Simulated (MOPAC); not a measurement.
# C2H3BrO (acetyl bromide): PM6-D3

Aim: the adiabatic ionisation energy of C2H3BrO (acetyl bromide) at PM6-D3, from 2 runs. 

Program for the calculation: MOPAC 23.2.5.

8 further runs of the same task are left out: 1 that didn't finish, 7 set aside as unsound or not needed.

**Experimental background.**

CRC Handbook of Chemistry and Physics quotes, for the gas at 298.15 K: heat of formation -45.5 kcal/mol.

The results are compared with them further down.

### 1 The molecule

C2H3BrO has 7 atoms, charge 0, and is taken as a singlet. SMILES: `CC(=O)Br`. All atoms were displaced at random from a relaxed shape. The run starts from this shape.

Bond lengths: C1–C2 1.478 Å, C2–O3 1.177 Å, C2–Br4 1.978 Å, C1–H5 1.080 Å, C1–H6 1.083 Å, C1–H7 1.098 Å. Angles: C1–C2–O3 127.9°, C1–C2–Br4 112.1°, O3–C2–Br4 119.9°, C2–C1–H5 109.3°, C2–C1–H6 108.8°, C2–C1–H7 110.1°, H5–C1–H6 112.9°, H5–C1–H7 110.3°, H6–C1–H7 105.4°.

### 2 A structure relaxation at PM6-D3

The input, mol.mop:

```
PM6-D3 GRADIENTS DISP GNORM=0.05 BONDS CYCLES=300 AUX(PRECISION=6) THREADS=1
C2H3BrO

C      0.320818 1     0.585243 1     0.233112 1
C     -0.339472 1    -0.721947 1     0.034851 1
O     -0.618530 1    -1.523053 1     0.851412 1
Br    -0.784636 1    -1.051405 1    -1.863745 1
H      0.550593 1     0.714979 1     1.280804 1
H     -0.323282 1     1.363980 1    -0.156179 1
H      1.238543 1     0.639384 1    -0.366666 1
```

Run with:

```
mopac mol.mop
```

mol.out:

```text
MOPAC v23.2.5
PM6-D3 CALCULATION RESULTS
[...]
 *  GNORM      - EXIT WHEN GRADIENT NORM DROPS BELOW 0.050
[...]
           Empirical Formula: C2 H3 O Br  =     7 atoms
      MOLECULAR POINT GROUP   :   Cs
[...]
 CYCLE:     1 TIME:   0.008 TIME LEFT:  2.00D  GRAD.:    41.486 HEAT: -44.57957
[...]
 CYCLE:    17 TIME:   0.000 TIME LEFT:  2.00D  GRAD.:     0.034 HEAT: -45.79334
[...]
     SCF FIELD WAS ACHIEVED
[...]
                              SUM =        -45.79334 KCAL/MOL = FINAL HEAT OF FORMATION
          TOTAL ENERGY            =       -805.50623 EV
          ELECTRONIC ENERGY       =      -2153.84045 EV
          CORE-CORE REPULSION     =       1348.33422 EV
          COSMO AREA              =        107.30 SQUARE ANGSTROMS
          COSMO VOLUME            =         92.99 CUBIC ANGSTROMS
          GRADIENT NORM           =          0.03416          =       0.01291 PER ATOM
          IONIZATION POTENTIAL    =         10.886677 EV
          HOMO LUMO ENERGIES (EV) =        -10.887 -0.819
          NO. OF FILLED LEVELS    =         12
          MOLECULAR WEIGHT        =        122.9491         POINT GROUP:  Cs
[...]
                             CARTESIAN COORDINATES
   1    C        0.318660918     0.579347444     0.220232267
   2    C       -0.347396428    -0.732762042     0.047985805
   3    O       -0.620345351    -1.539768360     0.873665703
   4   Br       -0.784561085    -1.049899793    -1.877193394
   5    H        0.568109809     0.769220032     1.278176563
   6    H       -0.316392871     1.413473491    -0.128473397
   7    H        1.255504968     0.646531374    -0.361546462
           Empirical Formula: C2 H3 O Br  =     7 atoms
      MOLECULAR POINT GROUP   :   Cs
[...]
              NET ATOMIC CHARGES AND DIPOLE CONTRIBUTIONS
  ATOM NO.   TYPE          CHARGE      No. of ELECS.   s-Pop       p-Pop       d-Pop
    1          C          -0.605414        4.6054     1.10424     3.50117
    2          C           0.567868        3.4321     1.13062     2.30151
    3          O          -0.335376        6.3354     1.84262     4.49275
    4         Br          -0.264059        7.2641     1.99231     5.26495     0.00681
    5          H           0.204255        0.7957     0.79574
    6          H           0.216356        0.7836     0.78364
    7          H           0.216370        0.7836     0.78363
 DIPOLE           X         Y         Z       TOTAL
 POINT-CHG.     1.654     3.024     1.209     3.652
 HYBRID        -0.126    -0.184    -0.247     0.333
 SUM            1.527     2.840     0.961     3.365
[...]
 * JOB ENDED NORMALLY *
[...]
```

Run time: 0.08 s. Hardware: 1 thread of Arm Neoverse N1, shared host.

Steps, from the record of the run:

| step | energy from the first frame kept (eV) | largest force (eV/Å) |
| --- | --- | --- |
| 0 | 0.0000 | 1.0762 |
| 1 | -0.0126 | 2.0878 |
| 2 | -0.0352 | 0.8087 |
| 3 | -0.0402 | 0.7843 |
| 4 | -0.0471 | 0.4059 |
| 5 | -0.0498 | 0.2781 |
| 6 | -0.0516 | 0.1343 |
| 7 | -0.0520 | 0.0841 |
| 8 | -0.0524 | 0.0927 |
| 9 | -0.0526 | 0.0217 |
| 10 | -0.0526 | 0.0129 |
| 11 | -0.0526 | 0.0097 |
| 12 | -0.0526 | 0.0087 |
| 13 | -0.0526 | 0.0046 |
| 14 | -0.0526 | 0.0032 |
| 15 | -0.0526 | 0.0017 |
| 16 | -0.0526 | 0.0008 |

After the run. Bond lengths: C1–C2 1.482 Å, C2–O3 1.186 Å, C2–Br4 2.000 Å, C1–H5 1.103 Å, C1–H6 1.105 Å, C1–H7 1.105 Å. Angles: C1–C2–O3 128.7°, C1–C2–Br4 110.5°, O3–C2–Br4 120.8°, C2–C1–H5 111.4°, C2–C1–H6 111.9°, C2–C1–H7 112.0°, H5–C1–H6 107.6°, H5–C1–H7 107.6°, H6–C1–H7 106.0°.

### 3 The doublet cation: a structure relaxation at PM6-D3

The input, mol.mop:

```
PM6-D3 GNORM=0.05 CYCLES=300 UHF DISP CHARGE=1 AUX(PRECISION=9) THREADS=1
optimise of C2H3BrO

C      0.318661 1     0.579347 1     0.220232 1
C     -0.347396 1    -0.732762 1     0.047986 1
O     -0.620345 1    -1.539768 1     0.873666 1
Br    -0.784561 1    -1.049900 1    -1.877193 1
H      0.568110 1     0.769220 1     1.278177 1
H     -0.316393 1     1.413473 1    -0.128473 1
H      1.255505 1     0.646531 1    -0.361546 1
```

Run with:

```
mopac mol.mop
```

mol.out:

```text
MOPAC v23.2.5
PM6-D3 CALCULATION RESULTS
[...]
 *  GNORM      - EXIT WHEN GRADIENT NORM DROPS BELOW 0.050
[...]
           Empirical Formula: C2 H3 O Br  =     7 atoms
      MOLECULAR POINT GROUP   :   Cs
[...]
 CYCLE:     1 TIME:   0.055 TIME LEFT:  2.00D  GRAD.:   109.723 HEAT:  192.4911
[...]
 CYCLE:    67 TIME:   0.008 TIME LEFT:  2.00D  GRAD.:     0.040 HEAT:  173.4671
[...]
     SCF FIELD WAS ACHIEVED
[...]
                              SUM =        173.46707 KCAL/MOL = FINAL HEAT OF FORMATION
          TOTAL ENERGY            =       -795.98486 EV
          ELECTRONIC ENERGY       =      -2059.52741 EV
          CORE-CORE REPULSION     =       1263.54255 EV
          COSMO AREA              =        115.17 SQUARE ANGSTROMS
          COSMO VOLUME            =        101.38 CUBIC ANGSTROMS
          GRADIENT NORM           =          0.04045          =       0.01529 PER ATOM
          IONIZATION POTENTIAL    =         15.348070 EV
          ALPHA SOMO LUMO (EV)    =        -15.897 -6.671
          BETA  SOMO LUMO (EV)    =        -15.348 -7.513
          NO. OF ALPHA ELECTRONS  =         12
          NO. OF BETA  ELECTRONS  =         11
          MOLECULAR WEIGHT        =        122.9491         POINT GROUP:  Cs
[...]
                             CARTESIAN COORDINATES
   1    C        0.349263185     0.611108259     0.338744772
   2    C       -0.205786614    -0.636490131     0.685620614
   3    O       -0.641386222    -1.630802455     1.008420506
   4   Br       -0.850906587    -1.083106512    -2.218975316
   5    H        0.754264764     1.189013156     1.218453706
   6    H       -0.381353574     1.314569359    -0.153747009
   7    H        1.214383529     0.542026249    -0.380559013
           Empirical Formula: C2 H3 O Br  =     7 atoms
      MOLECULAR POINT GROUP   :   Cs
[...]
              NET ATOMIC CHARGES AND DIPOLE CONTRIBUTIONS
  ATOM NO.   TYPE          CHARGE      No. of ELECS.   s-Pop       p-Pop       d-Pop
    1          C          -0.598684        4.5987     1.09274     3.50594
    2          C           0.651711        3.3483     1.16200     2.18629
    3          O           0.068597        5.9314     1.83931     4.09209
    4         Br           0.013530        6.9865     1.99950     4.98509     0.00188
    5          H           0.287420        0.7126     0.71258
    6          H           0.289063        0.7109     0.71094
    7          H           0.288362        0.7116     0.71164
 DIPOLE           X         Y         Z       TOTAL
 POINT-CHG.     3.206     4.152     8.091     9.642
 HYBRID        -0.252    -0.517    -0.014     0.575
 SUM            2.954     3.636     8.077     9.337
[...]
                    (S**2)  =    0.750984
[...]
 * JOB ENDED NORMALLY *
[...]
```

Run time: 0.34 s. Hardware: 1 thread of Arm Neoverse N1, shared host.

Step by step:

| step | energy from the first frame kept (eV) | largest force (eV/Å) |
| --- | --- | --- |
| 0 | 0.0000 | 3.9028 |
| 3 | -0.3769 | 2.2209 |
| 6 | -0.6166 | 1.4707 |
| 9 | -0.8064 | 0.9987 |
| 12 | -0.8208 | 0.1351 |
| 15 | -0.8236 | 0.0766 |
| 18 | -0.8242 | 0.0269 |
| 21 | -0.8242 | 0.0883 |
| 24 | -0.8245 | 0.0175 |
| 27 | -0.8248 | 0.0103 |
| 30 | -0.8248 | 0.0043 |
| 33 | -0.8248 | 0.0068 |
| 36 | -0.8248 | 0.0065 |
| 39 | -0.8248 | 0.0104 |
| 42 | -0.8249 | 0.0074 |
| 45 | -0.8249 | 0.0085 |
| 48 | -0.8249 | 0.0246 |
| 51 | -0.8249 | 0.0119 |
| 54 | -0.8250 | 0.0050 |
| 57 | -0.8248 | 0.0294 |
| 60 | -0.8250 | 0.0044 |
| 63 | -0.8250 | 0.0048 |
| 66 | -0.8250 | 0.0011 |

After the run. Bond lengths: C1–C2 1.409 Å, C2–O3 1.133 Å, C1–H5 1.128 Å, C1–H6 1.127 Å, C1–H7 1.127 Å. Angles: C1–C2–O3 177.7°, C2–C1–H5 113.8°, C2–C1–H6 113.9°, C2–C1–H7 113.9°, H5–C1–H6 104.7°, H5–C1–H7 104.7°, H6–C1–H7 104.9°. A long bond or contact: C2–Br4 3.009 Å.

### 4 Outcome

At PM6-D3:

| quantity | value |
| --- | --- |
| run 1, PM6-D3: total energy at the end | -29.60181 Eh |
| run 1, PM6-D3: dipole moment | 3.36 D |
| run 1, PM6-D3: HOMO energy | -10.89 eV |
| run 1, PM6-D3: LUMO energy | -0.82 eV |
| run 1, PM6-D3: HOMO–LUMO gap | 10.07 eV |
| run 1, PM6-D3: dispersion energy | -5.12 kJ/mol |
| run 1, PM6-D3: heat of formation | -45.8 kcal/mol |
| doublet cation: total energy at the end | -29.25190 Eh |
| doublet cation: HOMO energy (over α and β) | -15.35 eV |
| doublet cation: LUMO energy (over α and β) | -7.51 eV |
| doublet cation: dispersion energy | -6.41 kJ/mol |
| doublet cation: heat of formation | 173.5 kcal/mol |
| doublet cation: ⟨S²⟩ | 0.751 |
| adiabatic ionisation energy (to the doublet cation, no zero-point term) | 9.508 eV |

What this shows: The adiabatic ionisation energy (to the doublet cation, no zero-point term) is 9.51 eV (917 kJ/mol). The second species lost a bond as it relaxed, so this leads to another structure. The optimisation (run 1, PM6-D3) took 16 steps and changed the energy by -0.053 eV. The measured heat of formation at 298 K is -45.5 kcal/mol (CRC Handbook of Chemistry and Physics); the method is off by -0.3 kcal/mol. The optimisation (doublet cation) took 66 steps and changed the energy by -0.825 eV. Bonds broke or formed on the way.
